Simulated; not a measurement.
# A point defect in ZnS: Zn vacancy, part 2 of 4

A defect calculation: Zn vacancy in ZnS, supercell of 16 sites, in the charges 0, -1, -2.

DFT PBE, scalar-relativistic, plane waves, PAW. Earlier steps stand in the parts before.

### 6 The output, continued: Zn vacancy (site b), charge +0, atoms relaxed at the host's cell, started again with a moment of 0 muB

Output, continued:

```text
SCF iter   4: F=—  HF=-30455.700911 eV  |F-HF|=—  |Δ(HF+E_count)|=   1.93e-5  Δρ=8.33e-4  dr2=7.15e-3  ethr=5.68e-6  ⟨swp⟩=1.0  Hψ=74  notcnv=0  defer=7
SCF iter   5: F=—  HF=-30455.700877 eV  |F-HF|=—  |Δ(HF+E_count)|=   3.33e-5  Δρ=8.23e-4  dr2=6.90e-3  ethr=5.42e-6  ⟨swp⟩=1.0  Hψ=74  notcnv=0  defer=7
SCF iter   6: F=—  HF=-30455.700605 eV  |F-HF|=—  |Δ(HF+E_count)|=   2.72e-4  Δρ=6.47e-4  dr2=4.62e-3  ethr=5.23e-6  ⟨swp⟩=1.0  Hψ=74  notcnv=0  defer=7
SCF iter   7: F=—  HF=-30455.700087 eV  |F-HF|=—  |Δ(HF+E_count)|=   5.18e-4  Δρ=3.36e-4  dr2=1.27e-3  ethr=3.50e-6  ⟨swp⟩=1.0  Hψ=74  notcnv=0  defer=7
SCF iter   8: F=—  HF=-30455.700053 eV  |F-HF|=—  |Δ(HF+E_count)|=   3.44e-5  Δρ=1.79e-4  dr2=1.83e-4  ethr=9.63e-7  ⟨swp⟩=2.0  Hψ=75  notcnv=0  defer=7
SCF iter   9: F=—  HF=-30455.700057 eV  |F-HF|=—  |Δ(HF+E_count)|=   3.81e-6  Δρ=1.51e-4  dr2=1.11e-4  ethr=1.39e-7  ⟨swp⟩=3.0  Hψ=138  notcnv=0  defer=7
SCF iter  10: F=—  HF=-30455.700061 eV  |F-HF|=—  |Δ(HF+E_count)|=   4.14e-6  Δρ=1.45e-4  dr2=9.98e-5  ethr=8.38e-8  ⟨swp⟩=1.0  Hψ=74  notcnv=0  defer=7
SCF iter  11: F=—  HF=-30455.699781 eV  |F-HF|=—  |Δ(HF+E_count)|=   2.80e-4  Δρ=1.24e-4  dr2=8.54e-5  ethr=7.56e-8  ⟨swp⟩=1.0  Hψ=74  notcnv=0  defer=7
SCF iter  12: F=—  HF=-30455.699772 eV  |F-HF|=—  |Δ(HF+E_count)|=   9.04e-6  Δρ=9.68e-5  dr2=5.74e-5  ethr=6.47e-8  ⟨swp⟩=1.0  Hψ=74  notcnv=0  defer=7
SCF iter  13: F=—  HF=-30455.699766 eV  |F-HF|=—  |Δ(HF+E_count)|=   6.20e-6  Δρ=6.10e-5  dr2=2.92e-5  ethr=4.35e-8  ⟨swp⟩=2.0  Hψ=131  notcnv=0  defer=7
[... 5 lines left out ...]
SCF iter  19: F=—  HF=-30455.699762 eV  |F-HF|=—  |Δ(HF+E_count)|=   1.34e-7  Δρ=2.67e-5  dr2=6.77e-6  ethr=6.13e-9  ⟨swp⟩=1.0  Hψ=74  notcnv=0  defer=7
SCF iter  20: F=—  HF=-30455.699762 eV  |F-HF|=—  |Δ(HF+E_count)|=   4.01e-7  Δρ=2.34e-5  dr2=4.58e-6  ethr=5.13e-9  ⟨swp⟩=1.0  Hψ=74  notcnv=0  defer=7
SCF iter  21: F=—  HF=-30455.699761 eV  |F-HF|=—  |Δ(HF+E_count)|=   4.94e-7  Δρ=1.84e-5  dr2=2.29e-6  ethr=3.47e-9  ⟨swp⟩=1.0  Hψ=74  notcnv=0  defer=7
SCF iter  22: F=—  HF=-30455.699761 eV  |F-HF|=—  |Δ(HF+E_count)|=   3.86e-9  Δρ=1.70e-5  dr2=1.26e-6  ethr=1.74e-9  ⟨swp⟩=2.0  Hψ=131  notcnv=0  defer=7
SCF iter  23: F=—  HF=-30455.699761 eV  |F-HF|=—  |Δ(HF+E_count)|=   6.54e-8  Δρ=1.36e-5  dr2=9.15e-7  ethr=9.54e-10  ⟨swp⟩=1.0  Hψ=74  notcnv=0  defer=7
SCF iter  24: F=—  HF=-30455.699761 eV  |F-HF|=—  |Δ(HF+E_count)|=   9.62e-9  Δρ=1.29e-5  dr2=8.22e-7  ethr=6.93e-10  ⟨swp⟩=1.0  Hψ=74  notcnv=0  defer=7
SCF iter  25: F=—  HF=-30455.699761 eV  |F-HF|=—  |Δ(HF+E_count)|=   2.90e-8  Δρ=1.19e-5  dr2=7.39e-7  ethr=6.22e-10  ⟨swp⟩=1.0  Hψ=74  notcnv=0  defer=7
SCF iter  26: F=—  HF=-30455.699761 eV  |F-HF|=—  |Δ(HF+E_count)|=   4.36e-8  Δρ=1.01e-5  dr2=5.69e-7  ethr=5.60e-10  ⟨swp⟩=1.0  Hψ=74  notcnv=0  defer=7
SCF iter  27: F=—  HF=-30455.699761 eV  |F-HF|=—  |Δ(HF+E_count)|=   1.11e-7  Δρ=5.00e-6  dr2=1.45e-7  ethr=4.31e-10  ⟨swp⟩=3.0  Hψ=141  notcnv=0  defer=7
SCF iter  28: F=-30455.699761 eV  HF=-30455.699761 eV  |F-HF|=2.31e-8  |Δ(HF+E_count)|=   5.64e-9  Δρ=2.52e-6  dr2=3.19e-8  ethr=7.58e-11  ⟨swp⟩=11.0  Hψ=322  notcnv=0
SCF 3 converged in 28 iterations: F = -30455.699761 eV  dr2 = 3.19e-8
relax step   3: F+E_penalty+E_count = -30455.69976077 eV  Δ(F+E_penalty+E_count) = -4.697e-3 eV  max|allowed force component| = 2.102e-2 eV/Å  Δτ_max = 0.0231 Å  (28 SCF iters, accepted)
SCF converged after 28 iterations
Free energy (F): -30455.699761 eV
Harris-Foulkes:  -30455.699761 eV  (|F-HF|=2.31e-8)
Internal energy: -30455.688477 eV  (E = F + TS)
E sigma→0 (E₀):  -30455.694119 eV
Entropy (-TS):   -0.011284 eV (-0.752 meV/atom)
Fermi energy:    4.953768 eV
--- Per-component energies (eV) ---
  E_band       = -90.871445
  E_kinetic    = 1771.697818
  E_local      = -15311.612073  (includes V_loc(G=0)·N_el)
  E_nonlocal   = 4524.012205
  E_hartree    = 6401.082900
  E_xc         = -1732.566941
  E_vxc        = -1056.996833  (∫ρ·V_xc dr)
  E_paw        = -17599.091499  (= ΣΔE_a)
  E_vpaw       = -2820.137240  (= ΣTr[D̂ρ^β])
  E_aug_tail   = -0.002474  (compensation charges beyond the density's cutoff)
  E_ewald      = -8509.208414
  E_smearing   = -0.011284  (= −TS)
  E_closure    = 0.000000  (closes the sum)
  Σ components = -30455.699761   (vs F -30455.699761, Δ=0.00e0)
--- Forces (eV/Å), atoms counted from 1 ---
  atom   1  Zn     0.00000000     0.02101745     0.00846398
  atom   2  Zn     0.01820164    -0.01050872     0.00846398
  atom   3  Zn    -0.01820164    -0.01050872     0.00846398
  atom   4  Zn    -0.00022693     0.00013102    -0.01457333
  atom   5  Zn     0.00022693     0.00013102    -0.01457333
  atom   6  Zn     0.00000000     0.00000000    -0.01491886
  atom   7  Zn    -0.00000000    -0.00026204    -0.01457333
  atom   8  S     -0.00000000    -0.00000000     0.00093482
  atom   9  S      0.00000000     0.01887349     0.00140971
  atom  10  S      0.01634492    -0.00943675     0.00140971
  atom  11  S     -0.01634492    -0.00943675     0.00140971
  atom  12  S     -0.01471628     0.00849645     0.00574446
  atom  13  S      0.01471628     0.00849645     0.00574446
  atom  14  S      0.00000000    -0.00000000     0.01084999
  atom  15  S     -0.00000000    -0.01699290     0.00574446
  max |Σ_I F_I| component: 4.02e-7 eV/Å
--- Band table (eV) ---
[... 1 line left out ...]
--- Relaxed structure (3 steps of the walk, 3 accepted, 0 SCFs on fresh bases) ---
  F+E_penalty+E_count = -30455.69976077 eV   max|allowed force component| = 2.102e-2 eV/Å
  atoms:
    - { symbol: Zn, position: [-5.5620556558830394e-5, 0.17208807236513504, 0.3360440361825675] }
    - { symbol: Zn, position: [-5.562055655883094e-5, 0.6639559638174325, 0.827911927634865] }
    - { symbol: Zn, position: [-5.562055655883094e-5, 0.6639559638174326, 0.33604403618256756] }
    - { symbol: Zn, position: [0.5111333817171396, 0.32650374070504024, 0.1530074814100804] }
    - { symbol: Zn, position: [0.5111333817171396, 0.32650374070504024, 0.6734962592949598] }
    - { symbol: Zn, position: [0.4973308936784551, 0.8333333333333334, 0.16666666666666669] }
    - { symbol: Zn, position: [0.5111333817171396, 0.8469925185899198, 0.6734962592949598] }
    - { symbol: S, position: [0.3496611805644117, 0.1666666666666667, 0.8333333333333333] }
    - { symbol: S, position: [0.37334446735719223, 0.16854658593893326, 0.3342732929694667] }
    - { symbol: S, position: [0.37334446735719223, 0.6657267070305334, 0.8314534140610668] }
    - { symbol: S, position: [0.37334446735719223, 0.6657267070305335, 0.3342732929694667] }
    - { symbol: S, position: [0.8760881022270132, 0.3348355280611236, 0.16967105612224703] }
    - { symbol: S, position: [0.8760881022270132, 0.3348355280611235, 0.6651644719388765] }
    - { symbol: S, position: [0.8712102598227754, 0.8333333333333334, 0.16666666666666669] }
    - { symbol: S, position: [0.8760881022270132, 0.8303289438777532, 0.6651644719388766] }
```

It took 6.6 s on 4 threads of Arm Neoverse V2, shared host; peak memory 0.43 GiB.

Relaxation path:

```tsv
step	energy from step 1 (eV/cell)	largest force component (eV/Å)
1	0.0000	0.1084
2	-0.0076	0.0784
3	-0.0123	0.0210
```

Step 1 is the start.

The largest move, 0.03 Å, is shared by several atoms, Zn1 among them.

This start ends 213 meV above the first, with 0.00 μB against 2.00; the first stands.

### 7 Relaxing the defect, charge -1


The input, input.yaml:

```yaml
crystal:
  lattice:
    - [0.0, 0.0, 6.3046430491]
    - [-3.8440669358, -6.6581192403, 0.0]
    - [7.6881338714, -1.0e-10, 0.0]
  atoms:
    - { symbol: Zn, position: [0.0042338728, 0.1688208661, 0.334410433] }
    - { symbol: Zn, position: [0.0042338728, 0.665589567, 0.8311791339] }
    - { symbol: Zn, position: [0.0042338728, 0.665589567, 0.334410433] }
    - { symbol: Zn, position: [0.5063143209, 0.3264911365, 0.1529822731] }
    - { symbol: Zn, position: [0.5063143209, 0.3264911365, 0.6735088635] }
    - { symbol: Zn, position: [0.5000184025, 0.8333333333, 0.1666666667] }
    - { symbol: Zn, position: [0.5063143209, 0.8470177269, 0.6735088635] }
    - { symbol: S, position: [0.3456363892, 0.1666666667, 0.8333333333], spin: 0.25 }
    - { symbol: S, position: [0.3757724177, 0.1678530058, 0.3339265029] }
    - { symbol: S, position: [0.3757724177, 0.6660734971, 0.8321469942] }
    - { symbol: S, position: [0.3757724177, 0.6660734971, 0.3339265029] }
    - { symbol: S, position: [0.8737978625, 0.3369456703, 0.1738913405], spin: 0.25 }
    - { symbol: S, position: [0.8737978625, 0.3369456703, 0.6630543297], spin: 0.25 }
    - { symbol: S, position: [0.8737231129, 0.8333333333, 0.1666666667] }
    - { symbol: S, position: [0.8737978625, 0.8261086595, 0.6630543297], spin: 0.25 }
  host:
    lattice:
      - [3.8440669357, 0.0, 0.0]
      - [-1.9220334678, 3.3290596202, 0.0]
      - [0.0, 0.0, 6.3046430491]
    atoms:
      - { symbol: Zn, position: [0.3333333333, 0.6666666667, 0.0002666737] }
      - { symbol: Zn, position: [0.6666666667, 0.3333333333, 0.5002666737] }
      - { symbol: S, position: [0.3333333333, 0.6666666667, 0.3747333263] }
      - { symbol: S, position: [0.6666666667, 0.3333333333, 0.8747333263] }
total_charge: -1
basis:
  ecutwfc: 420
  xc_grid: 2
kpoints:
  mp_grid: { grid: [1, 1, 1], shift: [0.0, 0.0, 0.0] }
hamiltonian:
  xc: pbe
scf:
  occupations: { method: gaussian, width: 0.01 }
output:
  forces: true
  stress: false
  eigenvalues: true
  populations: true
  charged_corrections:
    defect_position: [0.00026667, 0.16666667, 0.83333333]
    epsilon: [[9.0008, 0.0, 0.0], [0.0, 9.0008, 0.0], [0.0, 0.0, 9.6061]]
magnetization:
  spin_polarized: true
relax:
  adjacent_minimum: "off"
  f_tol: 0.025
  max_steps: 45
```

Run with:

```
$ dft run input.yaml --threads 4 --pin off --max-ram 10240MiB --backend cpu --events-out ev --progress --plain --runs-dir out
```

Log, cut to the lines that bear on the results:

```text
Warning: RAYON_NUM_THREADS=4 ignored (pool sized by the plan → 4); use --threads N
[...]
[... 4 set-up lines as earlier in the session ...]
[...]
Crystal: 15 atoms, lattice volume = 322.725 Å³
[...]
spin=Collinear: Kerker preconditioning applied to the charge; magnetization (m = ρ↑ − ρ↓) channel mixes plain (no charge-response kernel on spin).
[...]
SCF iter   6: F=—  HF=-30450.735381 eV  |F-HF|=—  |Δ(HF+E_count)|=   1.90e-6  Δρ=1.25e-5 (↑1.22e-5 ↓1.25e-5)  dr2=8.25e-6  dr2_m=9.31e-9  M=1.000 μB ∫|m|=1.085 μB  β_m=0.92  ethr=3.63e-8  ⟨swp⟩=2.0  Hψ=196  notcnv=0  defer=16
```

### 8 The log goes on: Zn vacancy (site b), charge -1, atoms relaxed at the host's cell

The log, continued:

```text
SCF iter   7: F=—  HF=-30450.735382 eV  |F-HF|=—  |Δ(HF+E_count)|=   8.68e-7  Δρ=1.10e-5 (↑1.05e-5 ↓1.10e-5)  dr2=1.57e-6  dr2_m=9.47e-10  M=1.000 μB ∫|m|=1.085 μB  β_m=0.83  ethr=6.21e-9  ⟨swp⟩=2.0  Hψ=266  notcnv=0  defer=16
SCF iter   8: F=-30450.735381 eV  HF=-30450.735382 eV  |F-HF|=7.86e-7  |Δ(HF+E_count)|=   1.93e-7  Δρ=7.18e-6 (↑6.95e-6 ↓7.18e-6)  dr2=6.98e-7  dr2_m=2.21e-10  M=1.000 μB ∫|m|=1.085 μB  ethr=9.64e-10  ⟨swp⟩=9.5  Hψ=653  notcnv=0
SCF 3 converged in 8 iterations: F = -30450.735381 eV  dr2 = 6.98e-7
relax step   3: F+E_penalty+E_count = -30450.73538092 eV  Δ(F+E_penalty+E_count) = -1.404e-2 eV  max|allowed force component| = 2.981e-2 eV/Å  Δτ_max = 0.0534 Å  (8 SCF iters, dr2 threshold 1.28e-6 eV, accepted)
[... 2 lines left out ...]
spin=Collinear: Kerker preconditioning applied to the charge; magnetization (m = ρ↑ − ρ↓) channel mixes plain (no charge-response kernel on spin).
[... 6 lines left out ...]
SCF 4 converged in 7 iterations: F = -30450.735833 eV  dr2 = 9.42e-8
relax step   4: F+E_penalty+E_count = -30450.73583282 eV  Δ(F+E_penalty+E_count) = -4.519e-4 eV  max|allowed force component| = 1.864e-2 eV/Å  Δτ_max = 0.0055 Å  (7 SCF iters, accepted)
SCF converged after 7 iterations
Magnetization: 1.0000 μB (67.0000 up, 66.0000 down)
Absolute magnetization: 1.0880 μB (∫|ρ↑−ρ↓|, with the PAW one-centre terms)
Spin contamination: 0.0013 ħ² per cell (⟨S²⟩ above its minimum at these occupations)
Per-site moments (μB) at R_I (Å): [(0.01241280871733709, 0.9557818072276549), (0.012412808717336875, 0.9557818072276547), (0.012412808717336837, 0.9557818072276552), (0.008984523759671884, 0.9518090727568528), (0.008984523759671816, 0.9518090727568528), (0.002596279792548217, 0.9738242116448548), (0.00898452375967178, 0.9518090727568528), (0.06827580863075094, 0.9642086209113032), (0.032533416749374974, 0.9738242116448553), (0.03253341674937493, 0.9738242116448548), (0.032533416749374974, 0.973824211644855), (0.14800135652126348, 0.9518090727568528), (0.14800135652126334, 0.9518090727568528), (0.02590062694558924, 0.9739557404461979), (0.14800135652126337, 0.9518090727568528)]
Free energy (F): -30450.735833 eV
Harris-Foulkes:  -30450.735833 eV  (|F-HF|=1.49e-7)
Internal energy: -30450.730191 eV  (E = F + TS)
E sigma→0 (E₀):  -30450.733012 eV
Entropy (-TS):   -0.005642 eV (-0.376 meV/atom)
Fermi energy:    5.189587 eV
--- Per-component energies (eV) ---
  E_band       = -80.405832
  E_kinetic    = 1787.895208
  E_local      = -15330.881793  (includes V_loc(G=0)·N_el)
  E_nonlocal   = 4529.270831
  E_hartree    = 6414.997954
  E_xc         = -1743.617449
  E_vxc        = -1071.390487  (∫ρ·V_xc dr)
  E_paw        = -17602.566086  (= ΣΔE_a)
  E_vpaw       = -2825.278162  (= ΣTr[D̂ρ^β])
  E_aug_tail   = -0.002484  (compensation charges beyond the density's cutoff)
  E_ewald      = -8505.826372
  E_smearing   = -0.005642  (= −TS)
  E_closure    = -0.000000  (closes the sum)
  E_deformation_potential = -10.848547  (in the stress; not in F)
  Σ components = -30450.735833   (vs F -30450.735833, Δ=0.00e0)
--- Forces (eV/Å), atoms counted from 1 ---
  atom   1  Zn     0.00000000     0.00054388    -0.00371387
  atom   2  Zn     0.00047101    -0.00027194    -0.00371387
  atom   3  Zn    -0.00047101    -0.00027194    -0.00371387
  atom   4  Zn     0.00194290    -0.00112173    -0.00052105
  atom   5  Zn    -0.00194290    -0.00112173    -0.00052105
  atom   6  Zn     0.00000000     0.00000000    -0.00678612
  atom   7  Zn     0.00000000     0.00224347    -0.00052105
  atom   8  S     -0.00000000     0.00000000    -0.00341893
  atom   9  S     -0.00000000    -0.01863932     0.00313216
  atom  10  S     -0.01614213     0.00931966     0.00313216
  atom  11  S      0.01614213     0.00931966     0.00313216
  atom  12  S      0.00528730    -0.00305262     0.00091108
  atom  13  S     -0.00528730    -0.00305262     0.00091108
  atom  14  S      0.00000000    -0.00000000     0.01075481
  atom  15  S      0.00000000     0.00610524     0.00091108
  max |Σ_I F_I| component: 2.53e-5 eV/Å
--- Charged-cell corrections in eV (Makov–Payne, q = -1.000 e, ε = [9.001, 9.001, 9.606]) ---
  F (periodic)     = -30450.735833  (uncorrected; the corrections below are reported, never added to it)
  E_corr1          = +0.323815  (monopole, q²α_M/2ε̄L, of the cell on which ε is isotropic)
  F Makov-Payne    = -30450.412018  (F + E_corr1; no measured alignment; for a localised charge, not one spread in a band: unchecked)
  no potential alignment in this run, which stands beside a crystal: run the host's input off dft write-host-input, and read the two finished runs by dft place-levels (neither reads a slab, a wire or a sheet, whose cell leaves a vacuum)
--- Band table (eV) ---
[... 2 lines left out ...]
--- Relaxed structure (4 steps of the walk, 4 accepted, 0 SCFs on fresh bases) ---
  F+E_penalty+E_count = -30450.73583282 eV   max|allowed force component| = 1.864e-2 eV/Å
  atoms:
    - { symbol: Zn, position: [-0.0035456465796280703, 0.17429148459798932, 0.33714574229899463] }
    - { symbol: Zn, position: [-0.003545646579628072, 0.6628542577010056, 0.8257085154020107] }
    - { symbol: Zn, position: [-0.0035456465796280703, 0.6628542577010056, 0.33714574229899463] }
    - { symbol: Zn, position: [0.5119551795633945, 0.32666948412790026, 0.15333896825580023] }
    - { symbol: Zn, position: [0.5119551795633945, 0.32666948412790026, 0.6733305158720999] }
    - { symbol: Zn, position: [0.4958697274501178, 0.8333333333333334, 0.16666666666666669] }
    - { symbol: Zn, position: [0.5119551795633945, 0.8466610317442, 0.6733305158720999] }
    - { symbol: S, position: [0.35947320671096245, 0.16666666666666674, 0.8333333333333334] }
    - { symbol: S, position: [0.37194685951685375, 0.16792573197507674, 0.3339628659875384] }
    - { symbol: S, position: [0.37194685951685375, 0.6660371340124618, 0.8320742680249233] }
    - { symbol: S, position: [0.37194685951685375, 0.6660371340124618, 0.33396286598753844] }
    - { symbol: S, position: [0.8776496496099092, 0.33359341791378117, 0.16718683582756214] }
    - { symbol: S, position: [0.8776496496099092, 0.3335934179137811, 0.6664065820862188] }
    - { symbol: S, position: [0.870372265807332, 0.8333333333333334, 0.16666666666666669] }
    - { symbol: S, position: [0.8776496496099092, 0.8328131641724381, 0.6664065820862191] }
--- Löwdin populations: 15 sites ---
  site symbol       q [e]    m [muB]
     0     Zn     10.7088     0.0039
     1     Zn     10.7088     0.0039
     2     Zn     10.7088     0.0039
     3     Zn     10.7225     0.0036
     4     Zn     10.7225     0.0036
     5     Zn     10.7112     0.0008
     6     Zn     10.7225     0.0036
     7      S      7.0315     0.1044
     8      S      7.1305     0.0482
     9      S      7.1305     0.0482
    10      S      7.1305     0.0482
    11      S      7.0006     0.2357
    12      S      7.0006     0.2357
    13      S      7.1486     0.0366
    14      S      7.0006     0.2357
  spilling = 0.010689 (of n_electrons = 133.000000)
```

Wall time 5.9 s (4 threads of Arm Neoverse V2, shared host); peak memory 0.54 GiB.

Relaxation path:

```tsv
step	energy from step 1 (eV/cell)	largest force component (eV/Å)
1	0.0000	0.2213
2	-0.0274	0.1432
3	-0.0414	0.0298
4	-0.0419	0.0186
```

Step 1 is the start.

The atom that moved most is S8, by 0.09 Å.

The cell's moment is 1.00 μB; within the atoms' spheres the largest parts sit on S12 (0.15), S15 (0.15), S13 (0.15), S8 (0.07).

### 9 Charge -1 again, with another moment

From the relaxed positions the run starts again with a total moment of 3 μB; the lower of the two states is kept.

The input, input.yaml:

```yaml
crystal:
  lattice:
    - [0.0, 0.0, 6.3046430491]
    - [-3.8440669358, -6.6581192403, 0.0]
    - [7.6881338714, -1.0e-10, 0.0]
  atoms:
    - { symbol: Zn, position: [-0.0035456466, 0.1742914846, 0.3371457423] }
    - { symbol: Zn, position: [-0.0035456466, 0.6628542577, 0.8257085154] }
    - { symbol: Zn, position: [-0.0035456466, 0.6628542577, 0.3371457423] }
    - { symbol: Zn, position: [0.5119551796, 0.3266694841, 0.1533389683] }
    - { symbol: Zn, position: [0.5119551796, 0.3266694841, 0.6733305159] }
    - { symbol: Zn, position: [0.4958697275, 0.8333333333, 0.1666666667] }
    - { symbol: Zn, position: [0.5119551796, 0.8466610317, 0.6733305159] }
    - { symbol: S, position: [0.3594732067, 0.1666666667, 0.8333333333], spin: 0.75 }
    - { symbol: S, position: [0.3719468595, 0.167925732, 0.333962866] }
    - { symbol: S, position: [0.3719468595, 0.666037134, 0.832074268] }
    - { symbol: S, position: [0.3719468595, 0.666037134, 0.333962866] }
    - { symbol: S, position: [0.8776496496, 0.3335934179, 0.1671868358], spin: 0.75 }
    - { symbol: S, position: [0.8776496496, 0.3335934179, 0.6664065821], spin: 0.75 }
    - { symbol: S, position: [0.8703722658, 0.8333333333, 0.1666666667] }
    - { symbol: S, position: [0.8776496496, 0.8328131642, 0.6664065821], spin: 0.75 }
  host:
    lattice:
      - [3.8440669357, 0.0, 0.0]
      - [-1.9220334678, 3.3290596202, 0.0]
      - [0.0, 0.0, 6.3046430491]
    atoms:
      - { symbol: Zn, position: [0.3333333333, 0.6666666667, 0.0002666737] }
      - { symbol: Zn, position: [0.6666666667, 0.3333333333, 0.5002666737] }
      - { symbol: S, position: [0.3333333333, 0.6666666667, 0.3747333263] }
      - { symbol: S, position: [0.6666666667, 0.3333333333, 0.8747333263] }
total_charge: -1
basis:
  ecutwfc: 420
  xc_grid: 2
kpoints:
  mp_grid: { grid: [1, 1, 1], shift: [0.0, 0.0, 0.0] }
hamiltonian:
  xc: pbe
scf:
  occupations: { method: gaussian, width: 0.01 }
output:
  forces: true
  stress: false
  eigenvalues: true
  populations: true
  charged_corrections:
    defect_position: [0.00026667, 0.16666667, 0.83333333]
    epsilon: [[9.0008, 0.0, 0.0], [0.0, 9.0008, 0.0], [0.0, 0.0, 9.6061]]
magnetization:
  spin_polarized: true
relax:
  adjacent_minimum: "off"
  f_tol: 0.025
  max_steps: 45
```

Run with:

```
$ dft run input.yaml --threads 4 --pin off --max-ram 10240MiB --backend cpu --events-out ev --progress --plain --runs-dir out
```

Log, cut to the lines that bear on the results:

```text
Warning: RAYON_NUM_THREADS=4 ignored (pool sized by the plan → 4); use --threads N
[...]
[... 4 set-up lines as earlier in the session ...]
[...]
Crystal: 15 atoms, lattice volume = 322.725 Å³
[...]
Starting moments: Σ|m| = 3 μB on 4 of 15 sites; this step starts from the density that it was given
[...]
spin=Collinear: Kerker preconditioning applied to the charge; magnetization (m = ρ↑ − ρ↓) channel mixes plain (no charge-response kernel on spin).
[...]
SCF iter   5: F=-30450.735833 eV  HF=-30450.735833 eV  |F-HF|=5.04e-8  |Δ(HF+E_count)|=   6.79e-8  Δρ=1.67e-6 (↑1.43e-6 ↓1.67e-6)  dr2=3.32e-8  dr2_m=2.13e-10  M=1.000 μB ∫|m|=1.085 μB  ethr=7.52e-11  ⟨swp⟩=5.5  Hψ=636  notcnv=0
[...]
```

(Continued in part 3 of 4.)
